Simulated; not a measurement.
# HfI3: a trial structure relaxed, part 3 of 3

Where does this trial cell of HfI3 go when cell and atoms are let free?

DFT PBE, scalar-relativistic, plane waves, PAW.

## 6. Changed: lower_state_search standard

Input file input.yaml:

```yaml
crystal:
  lattice:
    - [-2.721290484, 2.721290484, 3.8554812675]
    - [2.721290484, -2.721290484, 3.8554812675]
    - [2.721290484, 2.721290484, -3.8554812675]
  atoms:
    - { symbol: Hf, position: [0.0, 0.0, 0.0] }
    - { symbol: I, position: [0.75, 0.25, 0.5] }
    - { symbol: I, position: [0.25, 0.75, 0.5] }
    - { symbol: I, position: [0.5, 0.5, 0.0] }
basis:
  ecutwfc: 420
kpoints:
  mp_grid: { grid: [12, 12, 12] }
hamiltonian:
  xc: pbe
scf:
  occupations: { method: gaussian, width: 0.1 }
  lower_state_search: standard
output:
  forces: true
  eigenvalues: true
  stress: true
```

Command:

```console
> dft run input.yaml --threads 1 --pin off --max-ram 2048MiB --backend cpu --events-out ev --progress --plain --runs-dir out
```

The log of the run (excerpt; [...] marks lines left out):

```text
Warning: RAYON_NUM_THREADS=1 ignored (pool sized by the plan → 1); use --threads N
[...]
Pseudopotentials: kind: paw
Pseudopotential: Hf, paw, valence charge 26, recommended cutoff 420 eV (normal), Hf.paw
Pseudopotential: I, paw, valence charge 17, recommended cutoff 420 eV (normal), I.paw
Functional definition: PBE
[...]
Crystal: 4 atoms, lattice volume = 114.206 Å³
[...]
--- Forces (eV/Å), atoms counted from 1 ---
  atom   1  Hf     0.00000000     0.00000000    -0.00000000
  atom   2  I      0.00000000     0.00000000     0.00000000
  atom   3  I      0.00000000     0.00000000     0.00000000
  atom   4  I      0.00000000     0.00000000     0.00000000
[...]
--- Stress (GPa, compression-positive) ---
        0.002548       0.000000       0.000000
        0.000000       0.002548       0.000000
        0.000000      -0.000000      -0.007989
  P = ⅓ Tr σ = -0.0010 GPa (-0.010 kbar)
--- Band table (eV; the first three rows and the last of 163) ---
[...]
```

Run time: 21 s. Hardware: 1 thread of AMD EPYC 9R45 (Zen 5), shared host; peak memory 0.85 GiB.

```
    run     ending  energy change  pressure (GPa)  gap (eV)  force (eV/Å)  cycles     time
 step 5  converged              0             0.0      0.00          0.00       -  3.7 min
variant  converged   0.0 meV/atom             0.0      0.00          0.00       9     21 s
```

The changed input (search for lower states) leaves the energy the same to the digits printed.

## 7. What came out

This closing draws on all 3 parts. Changes of volume or cell count from the first structure of part 1.

| quantity | value |
| --- | --- |
| symmetry at the end (tolerance 0.05 Å) | space group Fm-3m (No. 225) |
| conventional cell | a = 7.702 Å, b = 7.702 Å, c = 7.702 Å, α = 90.00°, β = 90.00°, γ = 90.00° |
| volume | 28.55 Å³/atom |
| energy over the elements | +0.23 eV/atom |
| gap on the mesh | none (metal) |

**Reading.** The symmetry goes from space group I4/mmm (No. 139) to space group Fm-3m (No. 225) (read at 0.05 Å; 0.001 Å gives I4/mmm (No. 139)), and the volume per atom shrinks by 39.5 % from the first guess. With a positive formation energy it can't be a ground state. No finished test with a distortion of lower symmetry is shown, so the end may be a saddle point. Spin-orbit coupling is left out for Hf, I. Spin polarisation is off in the runs that give these values; a magnetic solution could lie lower.
